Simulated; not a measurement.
# CuAu3: single points about a listed cell

How do energy, forces, pressure and gap of CuAu3 change under random distortions, further strains and shifts, swapped elements, other functionals? Each case is one self-consistent run.

Program: an electronic-structure code. Level of theory: DFT PBEsol, scalar-relativistic, plane waves, PAW. These are calculated values, not measurements.

1 further run of the same task is left out (set aside as unsound or not needed).

## Step 1: Starting point

The structure is cubic, space group Pm-3m (No. 221). The conventional cell has a = 3.980 Å, b = 3.980 Å, c = 3.980 Å, α = 90.00°, β = 90.00°, γ = 90.00°. Around Cu (site symmetry m-3m) lie 12 Au at 2.81 Å. Au (site symmetry 4/mmm) is surrounded by 4 Cu at 2.81 Å and 8 Au at 2.81 Å.

Coordinates:

```
CELL_PARAMETERS angstrom
3.98000 0.00000 0.00000
0.00000 3.98000 0.00000
0.00000 0.00000 3.98000
ATOMIC_POSITIONS crystal
Cu 0.00000 0.00000 0.00000
Au 0.00000 0.50000 0.50000
Au 0.50000 0.00000 0.50000
Au 0.50000 0.50000 0.00000
```

The structure comes from the Crystallography Open Database.

## Step 2: A distortion that keeps the symmetry

What differs from the listed cell: strain xx, yy, zz, yz, xz, xy = -2.1, -2.1, -2.1, +0.0, +0.0, +0.0 %.

input.yaml reads:

```yaml
crystal:
  lattice:
    - [3.8945096, 0.0, 0.0]
    - [0.0, 3.8945096, 0.0]
    - [0.0, 0.0, 3.8945096]
  atoms:
    - { symbol: Cu, position: [0.0, 0.0, 0.0] }
    - { symbol: Au, position: [0.0, 0.5, 0.5] }
    - { symbol: Au, position: [0.5, 0.0, 0.5] }
    - { symbol: Au, position: [0.5, 0.5, 0.0] }
basis:
  ecutwfc: 420
kpoints:
  mp_grid: { grid: [10, 10, 10] }
hamiltonian:
  xc: pbesol
scf:
  occupations: { method: gaussian, width: 0.1 }
output:
  forces: true
  stress: true
  eigenvalues: true
```

The run is started by

```
$ dft run input.yaml --threads 1 --pin off --max-ram 1331MiB --backend cpu --events-out ev --progress --plain --runs-dir out
```

What it wrote (excerpt; [...] marks lines left out):

```text
Warning: RAYON_NUM_THREADS=1 ignored (pool sized by the plan → 1); use --threads N
[...]
Pseudopotentials: kind: paw
Pseudopotential: Cu, paw, valence charge 19, recommended cutoff 420 eV (normal), Cu.paw
Pseudopotential: Au, paw, valence charge 19, recommended cutoff 420 eV (normal), Au.paw
Functional definition: PBEsol
[...]
Crystal: 4 atoms, lattice volume = 59.069 Å³
Basis set: ecut = 420 eV, 1189 PW (Γ), exchange–correlation on 54×54×54 points (8 copies of the dense FFT grid, shifted against one another)
Bands: 46, of which v1, the nominal top of the filled ones, is band 38 counted from 1 (37 counted from 0)
Symmetry: 48 space group operations
Space group: Pm-3m (ITA 221), of the structure as read, at distance tolerance 3.9e-5 Å
k-points: 56 of 1000
[...]
SCF iter   1: F=—  HF=-45610.041137 eV  |F-HF|=—  |Δ(HF+E_count)|=         —  Δρ=1.11e-2  dr2=4.83e-2  ethr=1.77e-3  ⟨swp⟩=5.8  Hψ=8515  notcnv=0  defer=46
[...]
SCF iter   7: F=-45610.029505 eV  HF=-45610.029505 eV  |F-HF|=2.37e-8  |Δ(HF+E_count)|=   2.39e-8  Δρ=8.76e-6  dr2=4.63e-8  ethr=1.32e-10  ⟨swp⟩=8.6  Hψ=10676  notcnv=0
[...]
SCF converged after 7 iterations
Free energy (F): -45610.029505 eV
[...]
E sigma→0 (E₀):  -45610.026411 eV
Entropy (-TS):   -0.006186 eV (-1.547 meV/atom)
Fermi energy:    21.606704 eV
[...]
--- Forces (eV/Å), atoms counted from 1 ---
  atom   1  Cu     0.00000000     0.00000000    -0.00000000
  atom   2  Au     0.00000000     0.00000000     0.00000000
  atom   3  Au     0.00000000    -0.00000000     0.00000000
  atom   4  Au     0.00000000    -0.00000000     0.00000000
[...]
--- Stress (GPa, compression-positive) ---
       12.289977      -0.000000       0.000000
        0.000000      12.289977      -0.000000
        0.000000       0.000000      12.289977
  P = ⅓ Tr σ = 12.2900 GPa (122.900 kbar)
--- Band table (eV; the first three rows and the last of 56) ---
[...]
```

It took 3.9 s on 1 thread of an x86-64 CPU, shared host; peak memory 0.52 GiB.

## Step 3: One element swapped, cell strained: Cu → Ni, first probe

What differs from the listed cell: Ni takes all sites of Cu, and lengths are scaled by 0.991 as a first guess of the size; strain xx, yy, zz, yz, xz, xy = -4.0, -4.0, -4.0, +0.0, +0.0, +0.0 %.

input.yaml reads:

```yaml
crystal:
  lattice:
    - [3.7885335209, 0.0, 0.0]
    - [0.0, 3.7885335209, 0.0]
    - [0.0, 0.0, 3.7885335209]
  atoms:
    - { symbol: Ni, position: [0.0, 0.0, 0.0], spin: 2.0 }
    - { symbol: Au, position: [0.0, 0.5, 0.5] }
    - { symbol: Au, position: [0.5, 0.0, 0.5] }
    - { symbol: Au, position: [0.5, 0.5, 0.0] }
basis:
  ecutwfc: 420
kpoints:
  mp_grid: { grid: [6, 6, 6] }
hamiltonian:
  xc: pbesol
scf:
  occupations: { method: gaussian, width: 0.1 }
  lower_state_search: "off"
output:
  forces: true
  stress: true
  eigenvalues: true
  populations: true
magnetization:
  spin_polarized: true
```

The run is started by

```
$ dft run input.yaml --threads 1 --pin off --max-ram 1331MiB --backend cpu --events-out ev --progress --plain --runs-dir out
```

What it wrote (excerpt; [...] marks lines left out):

```text
[...]
SCF converged after 21 iterations
Magnetization: 0.0000 μB (37.5000 up, 37.5000 down)
Absolute magnetization: 0.0000 μB (∫|ρ↑−ρ↓|, with the PAW one-centre terms)
Spin contamination: 0.0000 ħ² per cell (⟨S²⟩ above its minimum at these occupations)
Per-site moments (μB) at R_I (Å): [(1.2351643305979527e-5, 1.1050453191446366), (2.9081077181466145e-7, 1.1050453191446366), (2.9081077146835256e-7, 1.1050453191446366), (2.9081077191835623e-7, 1.1050453191446366)]
Free energy (F): -44825.338354 eV
[...]
E sigma→0 (E₀):  -44825.331218 eV
Entropy (-TS):   -0.014271 eV (-3.568 meV/atom)
Fermi energy:    23.605050 eV
[...]
--- Forces (eV/Å), atoms counted from 1 ---
  atom   1  Ni    -0.00000000    -0.00000000    -0.00000000
  atom   2  Au     0.00000000    -0.00000000     0.00000000
  atom   3  Au     0.00000000    -0.00000000     0.00000000
  atom   4  Au    -0.00000000     0.00000000     0.00000000
[...]
--- Stress (GPa, compression-positive) ---
       32.214262      -0.000000       0.000000
        0.000000      32.214262       0.000000
        0.000000       0.000000      32.214262
  P = ⅓ Tr σ = 32.2143 GPa (322.143 kbar)
--- Band table (eV; the first three rows and the last of 40) ---
[...]
--- Löwdin populations: 4 sites ---
  site symbol       q [e]    m [muB]
     0     Ni     17.8717     0.0000
     1     Au     18.7643     0.0000
     2     Au     18.7643     0.0000
     3     Au     18.7643     0.0000
  spilling = 0.011140 (of n_electrons = 75.000000)
```

It took 6.7 s on 1 thread of an x86-64 CPU, shared host; peak memory 0.47 GiB.

Site by site:

```
atom  Löwdin electrons
 Ni1             17.87
 Au2             18.76
 Au3             18.76
 Au4             18.76
```

The Löwdin counts miss 0.83 of the 75 electrons, which the atomic orbitals do not span, so they are no charges.

## Step 4: Substitution of an element, cell strained: Cu → Ni

input.yaml reads:

```yaml
crystal:
  lattice:
    - [3.7885335209, 0.0, 0.0]
    - [0.0, 3.7885335209, 0.0]
    - [0.0, 0.0, 3.7885335209]
  atoms:
    - { symbol: Ni, position: [0.0, 0.0, 0.0] }
    - { symbol: Au, position: [0.0, 0.5, 0.5] }
    - { symbol: Au, position: [0.5, 0.0, 0.5] }
    - { symbol: Au, position: [0.5, 0.5, 0.0] }
basis:
  ecutwfc: 420
kpoints:
  mp_grid: { grid: [12, 12, 12] }
hamiltonian:
  xc: pbesol
scf:
  occupations: { method: gaussian, width: 0.1 }
output:
  forces: true
  stress: true
  eigenvalues: true
  populations: true
```

The run is started by

```
$ dft run input.yaml --threads 1 --pin off --max-ram 1331MiB --backend cpu --events-out ev --progress --plain --runs-dir out
```

What it wrote (excerpt; [...] marks lines left out):

```text
Warning: RAYON_NUM_THREADS=1 ignored (pool sized by the plan → 1); use --threads N
[...]
[... 1 set-up line as earlier in the session ...]
Pseudopotential: Ni, paw, valence charge 18, recommended cutoff 420 eV (normal), Ni.paw
[... 2 set-up lines as earlier in the session ...]
[...]
Crystal: 4 atoms, lattice volume = 54.377 Å³
Basis set: ecut = 420 eV, 1045 PW (Γ), exchange–correlation on 54×54×54 points (8 copies of the dense FFT grid, shifted against one another)
Bands: 45, of which v1, the nominal top of the filled ones, is band 38 counted from 1 (37 counted from 0)
[... 1 set-up line as earlier in the session ...]
Space group: Pm-3m (ITA 221), of the structure as read, at distance tolerance 3.8e-5 Å
k-points: 84 of 1728
[...]
SCF converged after 7 iterations
Free energy (F): -44825.312022 eV
[...]
E sigma→0 (E₀):  -44825.307500 eV
Entropy (-TS):   -0.009045 eV (-2.261 meV/atom)
Fermi energy:    23.787533 eV
[...]
--- Forces (eV/Å), atoms counted from 1 ---
  atom   1  Ni     0.00000000    -0.00000000     0.00000000
  atom   2  Au     0.00000000     0.00000000    -0.00000000
  atom   3  Au     0.00000000    -0.00000000     0.00000000
  atom   4  Au     0.00000000    -0.00000000    -0.00000000
[...]
--- Stress (GPa, compression-positive) ---
       32.322076      -0.000000       0.000000
        0.000000      32.322076      -0.000000
        0.000000       0.000000      32.322076
  P = ⅓ Tr σ = 32.3221 GPa (323.221 kbar)
--- Band table (eV; the first three rows and the last of 84) ---
[...]
--- Löwdin populations: 4 sites ---
  site symbol       q [e]
     0     Ni     17.8833
     1     Au     18.7616
     2     Au     18.7616
     3     Au     18.7616
  spilling = 0.011091 (of n_electrons = 75.000000)
```

Run time: 7.5 s. Hardware: 1 thread of an x86-64 CPU, shared host; peak memory 0.54 GiB.

By site:

```
atom  Löwdin electrons
 Ni1             17.88
 Au2             18.76
 Au3             18.76
 Au4             18.76
```

The Löwdin counts miss 0.83 of the 75 electrons, which the atomic orbitals do not span, so they are no charges.

## Step 5: Another functional, on a distorted cell: PBE

What differs from the listed cell: strain xx, yy, zz, yz, xz, xy = +1.7, +1.7, +1.7, +0.0, +0.0, +0.0 %.

input.yaml reads:

```yaml
crystal:
  lattice:
    - [4.0484162, 0.0, 0.0]
    - [0.0, 4.0484162, 0.0]
    - [0.0, 0.0, 4.0484162]
  atoms:
    - { symbol: Cu, position: [0.0, 0.0, 0.0] }
    - { symbol: Au, position: [0.0, 0.5, 0.5] }
    - { symbol: Au, position: [0.5, 0.0, 0.5] }
    - { symbol: Au, position: [0.5, 0.5, 0.0] }
basis:
  ecutwfc: 420
kpoints:
  mp_grid: { grid: [10, 10, 10] }
hamiltonian:
  xc: pbe
scf:
  occupations: { method: gaussian, width: 0.1 }
output:
  forces: true
  stress: true
  eigenvalues: true
```

The run is started by

```
$ dft run input.yaml --threads 1 --pin off --max-ram 1331MiB --backend cpu --events-out ev --progress --plain --runs-dir out
```

What it wrote (excerpt; [...] marks lines left out):

```text
Warning: RAYON_NUM_THREADS=1 ignored (pool sized by the plan → 1); use --threads N
[...]
[... 3 set-up lines as earlier in the session ...]
Functional definition: PBE
[...]
Crystal: 4 atoms, lattice volume = 66.352 Å³
Basis set: ecut = 420 eV, 1309 PW (Γ), exchange–correlation on 60×60×60 points (8 copies of the dense FFT grid, shifted against one another)
Bands: 46, of which v1, the nominal top of the filled ones, is band 38 counted from 1 (37 counted from 0)
[... 1 set-up line as earlier in the session ...]
Space group: Pm-3m (ITA 221), of the structure as read, at distance tolerance 4.0e-5 Å
k-points: 56 of 1000
[...]
SCF iter   1: F=—  HF=-46073.242961 eV  |F-HF|=—  |Δ(HF+E_count)|=         —  Δρ=2.65e-3  dr2=3.34e-3  ethr=1.77e-3  ⟨swp⟩=5.9  Hψ=8533  notcnv=0  defer=40
[...]
SCF iter   7: F=-46073.245028 eV  HF=-46073.245028 eV  |F-HF|=3.42e-10  |Δ(HF+E_count)|=   5.51e-9  Δρ=4.03e-6  dr2=8.79e-9  ethr=5.45e-11  ⟨swp⟩=3.4  Hψ=7285  notcnv=0
[...]
SCF converged after 7 iterations
Free energy (F): -46073.245028 eV
[...]
E sigma→0 (E₀):  -46073.241885 eV
Entropy (-TS):   -0.006286 eV (-1.571 meV/atom)
Fermi energy:    18.658627 eV
[...]
--- Forces (eV/Å), atoms counted from 1 ---
  atom   1  Cu    -0.00000000     0.00000000     0.00000000
  atom   2  Au     0.00000000     0.00000000     0.00000000
  atom   3  Au     0.00000000    -0.00000000     0.00000000
  atom   4  Au     0.00000000    -0.00000000    -0.00000000
[...]
--- Stress (GPa, compression-positive) ---
       -0.055705      -0.000000       0.000000
        0.000000      -0.055705       0.000000
        0.000000       0.000000      -0.055705
  P = ⅓ Tr σ = -0.0557 GPa (-0.557 kbar)
--- Band table (eV; the first three rows and the last of 56) ---
[...]
```

Run time: 4.1 s. Hardware: 1 thread of an x86-64 CPU, shared host; peak memory 0.54 GiB.

## Step 6: Another functional, on a distorted cell: r2SCAN

What differs from the listed cell: strain xx, yy, zz, yz, xz, xy = -0.4, -0.4, -0.4, +0.0, +0.0, +0.0 %.

Changes to input.yaml since step 5:

```diff
@@ -2,5 +2,5 @@
   lattice:
-    - [4.0484162, 0.0, 0.0]
-    - [0.0, 4.0484162, 0.0]
-    - [0.0, 0.0, 4.0484162]
+    - [3.9627268, 0.0, 0.0]
+    - [0.0, 3.9627268, 0.0]
+    - [0.0, 0.0, 3.9627268]
   atoms:
@@ -11,3 +11,3 @@
 basis:
-  ecutwfc: 420
+  ecutwfc: 500
 kpoints:
@@ -15,3 +15,3 @@
 hamiltonian:
-  xc: pbe
+  xc: r2scan
 scf:
```

The run is started by

```
$ dft run input.yaml --threads 1 --pin off --max-ram 1331MiB --backend cpu --events-out ev --progress --plain --runs-dir out
```

What it wrote (excerpt; [...] marks lines left out):

```text
Warning: RAYON_NUM_THREADS=1 ignored (pool sized by the plan → 1); use --threads N
[...]
[... 1 set-up line as earlier in the session ...]
Pseudopotential: Cu, paw, valence charge 19, recommended cutoff 500 eV (meta_gga), Cu.paw
Pseudopotential: Au, paw, valence charge 19, recommended cutoff 500 eV (meta_gga), Au.paw
Functional definition: r2SCAN
[...]
Crystal: 4 atoms, lattice volume = 62.228 Å³
Basis set: ecut = 500 eV, 1575 PW (Γ), exchange–correlation on 120×120×120 points (64 copies of the dense FFT grid, shifted against one another)
Bands: 46, of which v1, the nominal top of the filled ones, is band 38 counted from 1 (37 counted from 0)
[... 2 set-up lines as earlier in the session ...]
k-points: 56 of 1000
[...]
SCF iter   1: F=—  HF=-46121.841487 eV  |F-HF|=—  |Δ(HF+E_count)|=         —  Δρ=2.55e-2  dr2=2.64e-1  dr2_τ=1.50e-2  ethr=1.77e-3  ⟨swp⟩=5.9  Hψ=8540  notcnv=0  defer=52
[...]
SCF iter   9: F=-46121.799709 eV  HF=-46121.799709 eV  |F-HF|=1.33e-8  |Δ(HF+E_count)|=   2.48e-7  Δρ=6.37e-6  dr2=3.02e-8  dr2_τ=8.22e-10  ethr=1.32e-10  ⟨swp⟩=9.2  Hψ=11632  notcnv=0
[...]
SCF converged after 9 iterations
Free energy (F): -46121.799709 eV
[...]
E sigma→0 (E₀):  -46121.796171 eV
Entropy (-TS):   -0.007076 eV (-1.769 meV/atom)
Fermi energy:    20.201721 eV
[...]
--- Forces (eV/Å), atoms counted from 1 ---
  atom   1  Cu    -0.00000000    -0.00000000    -0.00000000
  atom   2  Au     0.00000000     0.00000000     0.00000000
  atom   3  Au     0.00000000    -0.00000000    -0.00000000
  atom   4  Au     0.00000000     0.00000000    -0.00000000
[...]
--- Stress (GPa, compression-positive) ---
        6.201959      -0.000000       0.000000
       -0.000000       6.201959       0.000000
        0.000000       0.000000       6.201959
  P = ⅓ Tr σ = 6.2020 GPa (62.020 kbar)
--- Band table (eV; the first three rows and the last of 56) ---
[...]
```

It took 9.5 s on 1 thread of an x86-64 CPU, shared host; peak memory 0.67 GiB.

## Step 7: Random moves and strain, cell strained

Against the listed cell: strain xx, yy, zz, yz, xz, xy = -3.4, -3.8, -1.9, -0.5, +2.0, +1.2 %; atoms moved by 0.06 Å root mean square, at most 0.09 Å.

input.yaml reads:

```yaml
crystal:
  lattice:
    - [3.845078, 0.048357, 0.0796]
    - [0.048357, 3.8290386, -0.018905]
    - [0.0796, -0.018905, 3.906171]
  atoms:
    - { symbol: Cu, position: [-0.0002462312, -0.0142663317, 0.0159321608] }
    - { symbol: Au, position: [0.0094396985, 0.5028241206, 0.5007286432] }
    - { symbol: Au, position: [0.4988592965, 0.0115, 0.4945728643] }
    - { symbol: Au, position: [0.4919472362, 0.4999447236, -0.0112336683] }
basis:
  ecutwfc: 420
kpoints:
  mp_grid: { grid: [10, 10, 10] }
hamiltonian:
  xc: pbesol
scf:
  occupations: { method: gaussian, width: 0.1 }
output:
  forces: true
  stress: true
  eigenvalues: true
```

The run is started by

```
$ dft run input.yaml --threads 1 --pin off --max-ram 1331MiB --backend cpu --events-out ev --progress --plain --runs-dir out
```

What it wrote (excerpt; [...] marks lines left out):

```text
Warning: RAYON_NUM_THREADS=1 ignored (pool sized by the plan → 1); use --threads N
[...]
[... 4 set-up lines as earlier in the session ...]
[...]
Crystal: 4 atoms, lattice volume = 57.475 Å³
Basis set: ecut = 420 eV, 1141 PW (Γ), exchange–correlation on 54×54×54 points (8 copies of the dense FFT grid, shifted against one another)
Bands: 46, of which v1, the nominal top of the filled ones, is band 38 counted from 1 (37 counted from 0)
Symmetry: 1 space group operations
Space group: P1 (ITA 1), of the structure as read, at distance tolerance 3.9e-5 Å
k-points: 504 of 1000 (time reversal used)
[...]
SCF iter   1: F=—  HF=-45609.776694 eV  |F-HF|=—  |Δ(HF+E_count)|=         —  Δρ=1.17e-2  dr2=5.08e-2  ethr=1.77e-3  ⟨swp⟩=5.7  Hψ=75838  notcnv=0  defer=472
[...]
SCF iter   7: F=-45609.765001 eV  HF=-45609.765001 eV  |F-HF|=1.77e-8  |Δ(HF+E_count)|=   4.00e-8  Δρ=7.94e-6  dr2=3.86e-8  ethr=1.32e-10  ⟨swp⟩=8.8  Hψ=96621  notcnv=0
[...]
SCF converged after 7 iterations
Free energy (F): -45609.765001 eV
[...]
E sigma→0 (E₀):  -45609.762861 eV
Entropy (-TS):   -0.004279 eV (-1.070 meV/atom)
Fermi energy:    22.407344 eV
[...]
--- Forces (eV/Å), atoms counted from 1 ---
  atom   1  Cu    -0.13183401     0.32730024    -0.35266860
  atom   2  Au    -0.93675296     0.21216376    -0.06689182
  atom   3  Au     0.43398643    -0.70626635     0.00008283
  atom   4  Au     0.63459980     0.16682082     0.41945525
[...]
--- Stress (GPa, compression-positive) ---
       21.628636      -2.875497      -3.022355
       -2.875497      20.765114       0.483051
       -3.022355       0.483051      19.981858
  P = ⅓ Tr σ = 20.7919 GPa (207.919 kbar)
--- Band table (eV; the first three rows and the last of 504) ---
[...]
```

Run time: 53 s. Hardware: 1 thread of an x86-64 CPU, shared host; peak memory 1.1 GiB.

## Step 8: Summary of results

| step | case | energy (meV/atom) | pressure (GPa) | largest force (eV/Å) | gap on the mesh (eV) |
| --- | --- | --- | --- | --- | --- |
| 2 | a distortion that keeps the symmetry | +0.0 | 12.3 | 0.00 | 0.00 |
| 4 | substitution of an element, cell strained: Cu → Ni | n/a | 32.3 | 0.00 | 0.00 |
| 5 | another functional, on a distorted cell: PBE | n/a | -0.1 | 0.00 | 0.00 |
| 6 | another functional, on a distorted cell: r2SCAN | n/a | 6.2 | 0.00 | 0.00 |
| 7 | random moves and strain, cell strained | +65.9 | 20.8 | 0.96 | 0.00 |

Energies are counted from step 2, with the smearing taken to zero. Other atoms or functionals have another zero of energy (n/a). A gap of 0.00 means none on the mesh at this level.

**Reading.** Among the distorted cells of the listed formula and level the largest force, 0.96 eV/Å, acts on Au2 in step 7. The distorted cells of the listed formula and level show no gap on the mesh. The runs treat Au without spin-orbit coupling. 
